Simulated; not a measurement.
## MoRu: the effect of functional

MoRu:

```
Ru Mo
1.0
     2.79581    0.00000    0.00000
    -1.39790    2.42124    0.00000
     0.00000    0.00000    4.49327
Ru Mo
1 1
Cartesian
  0.0000 1.6142 2.2466
  1.3979 0.8071 0.0000
```

The cell comes from a database or a generator and needn't be the stable form of this composition.

The cell isn't the ideal one: volume scaled by 1.02.

Alike in all runs:

```yaml
Program: an electronic-structure code
Task: single point
Potentials_or_basis: all-electron LAPW, scalar-relativistic
Cutoff: 250 eV (chosen from the basis error)
Basis_error_allowed: 0.001 eV/atom
k_mesh: 11 × 11 × 6
Occupations: fermi-dirac, width 0.05 eV
Spin: no spin polarisation
```

```csv
functional,pressure (GPa)
LDA,?
PBEsol,-16.0
r2SCAN,-12.0
```

**Question.** What does the run with functional LDA give?

**Answer.** Pressure -20.9 GPa.

Timing: 3 timed runs behind this (inputs of 2 atoms) took 37 to 43 s of wall time each, on one thread of Intel Xeon Platinum 8259CL (Skylake/Cascade Lake). The hosts were shared with other jobs. The program was a development build.
